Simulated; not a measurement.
# CdSb2O2: from a guess to a relaxed structure

Where does this trial cell of CdSb2O2 go when cell and atoms are let free?

Computed with an electronic-structure code (DFT PBE, scalar-relativistic, plane waves, PAW, unless a step's input says otherwise).

## 1. Starting point

Symmetry: I4/mmm, No. 139, tetragonal system. Conventional cell: a = 4.404 Å, b = 4.404 Å, c = 10.169 Å, α = 90.00°, β = 90.00°, γ = 90.00°. Cd (site symmetry 4/mmm) is surrounded by 10 Sb at 3.36 to 3.84 Å and 8 O at 3.36 Å. Sb (site symmetry 4mm) is surrounded by 1 Sb at 2.50 Å and 4 O at 2.55 Å. Around O (site symmetry -4m2) lie 4 Sb at 2.55 Å and 4 Cd at 3.36 Å.

Structure file:

```
CELL_PARAMETERS angstrom
-2.20215 2.20215 5.08460
2.20215 -2.20215 5.08460
2.20215 2.20215 -5.08460
ATOMIC_POSITIONS crystal
Cd 0.00000 0.00000 0.00000
Sb 0.62273 0.62273 0.00000
Sb 0.37727 0.37727 0.00000
O 0.25000 0.75000 0.50000
O 0.75000 0.25000 0.50000
```

The cell is invented: species swapped into a database cell of CeGe2Pd2 (I4/mmm, No. 139), with Cd on the Ce sites, Sb on the Ge sites and O on the Pd sites. The dimensions are guesses.

## 2. The guess as it stands, on a coarse mesh

input.yaml reads:

```yaml
crystal:
  lattice:
    - [-2.20214526, 2.20214526, 5.08459922]
    - [2.20214526, -2.20214526, 5.08459922]
    - [2.20214526, 2.20214526, -5.08459922]
  atoms:
    - { symbol: Cd, position: [0.0, 0.0, 0.0] }
    - { symbol: Sb, position: [0.62273329, 0.62273329, 0.0] }
    - { symbol: Sb, position: [0.37726671, 0.37726671, 0.0] }
    - { symbol: O, position: [0.25, 0.75, 0.5] }
    - { symbol: O, position: [0.75, 0.25, 0.5] }
basis:
  ecutwfc: 420
kpoints:
  mp_grid: { grid: [6, 6, 6] }
hamiltonian:
  xc: pbe
scf:
  occupations: { method: gaussian, width: 0.1 }
  lower_state_search: "off"
output:
  forces: true
  stress: true
  eigenvalues: true
```

Launch:

```
$ dft run input.yaml --threads 1 --pin off --max-ram 2560MiB --backend cpu --events-out ev --progress --plain --runs-dir out
```

What it wrote (excerpt; [...] marks lines left out):

```text
Warning: RAYON_NUM_THREADS=1 ignored (pool sized by the plan → 1); use --threads N
[...]
Pseudopotentials: kind: paw
Pseudopotential: Cd, paw, valence charge 20, recommended cutoff 420 eV (normal), Cd.paw
Pseudopotential: Sb, paw, valence charge 15, recommended cutoff 420 eV (normal), Sb.paw
Pseudopotential: O, paw, valence charge 6, recommended cutoff 420 eV (normal), O.paw
Functional definition: PBE
[...]
Crystal: 5 atoms, lattice volume = 98.630 Å³
Basis set: ecut = 420 eV, 1929 PW (Γ), exchange–correlation on 80×80×80 points (8 copies of the dense FFT grid, shifted against one another)
Bands: 38, of which v1, the nominal top of the filled ones, is band 31 counted from 1 (30 counted from 0)
Symmetry: 16 space group operations
[...]
SCF converged after 8 iterations
Free energy (F): -22353.311875 eV
[...]
E sigma→0 (E₀):  -22353.306020 eV
Entropy (-TS):   -0.011710 eV (-2.342 meV/atom)
Fermi energy:    9.827635 eV
[...]
--- Forces (eV/Å), atoms counted from 1 ---
  atom   1  Cd     0.00000000     0.00000000    -0.00000000
  atom   2  Sb     0.00000000    -0.00000000     6.16586031
  atom   3  Sb     0.00000000    -0.00000000    -6.16586031
  atom   4  O      0.00000000     0.00000000     0.00000000
  atom   5  O      0.00000000     0.00000000     0.00000000
[...]
--- Stress (GPa, compression-positive) ---
      -10.579083       0.000000       0.000000
        0.000000     -10.579083       0.000000
        0.000000       0.000000      12.571250
  P = ⅓ Tr σ = -2.8623 GPa (-28.623 kbar)
--- Band table (eV; the first three rows and the last of 30) ---
[...]
```

Wall time 7.4 s (1 thread of Arm Neoverse V1, shared host); peak memory 0.41 GiB.

Read-out: pressure -2.9 GPa, largest force 6.17 eV/Å, gap on this mesh none (metal). A cheap, loose relaxation comes first.

(Part 1 of 3 ends here.)
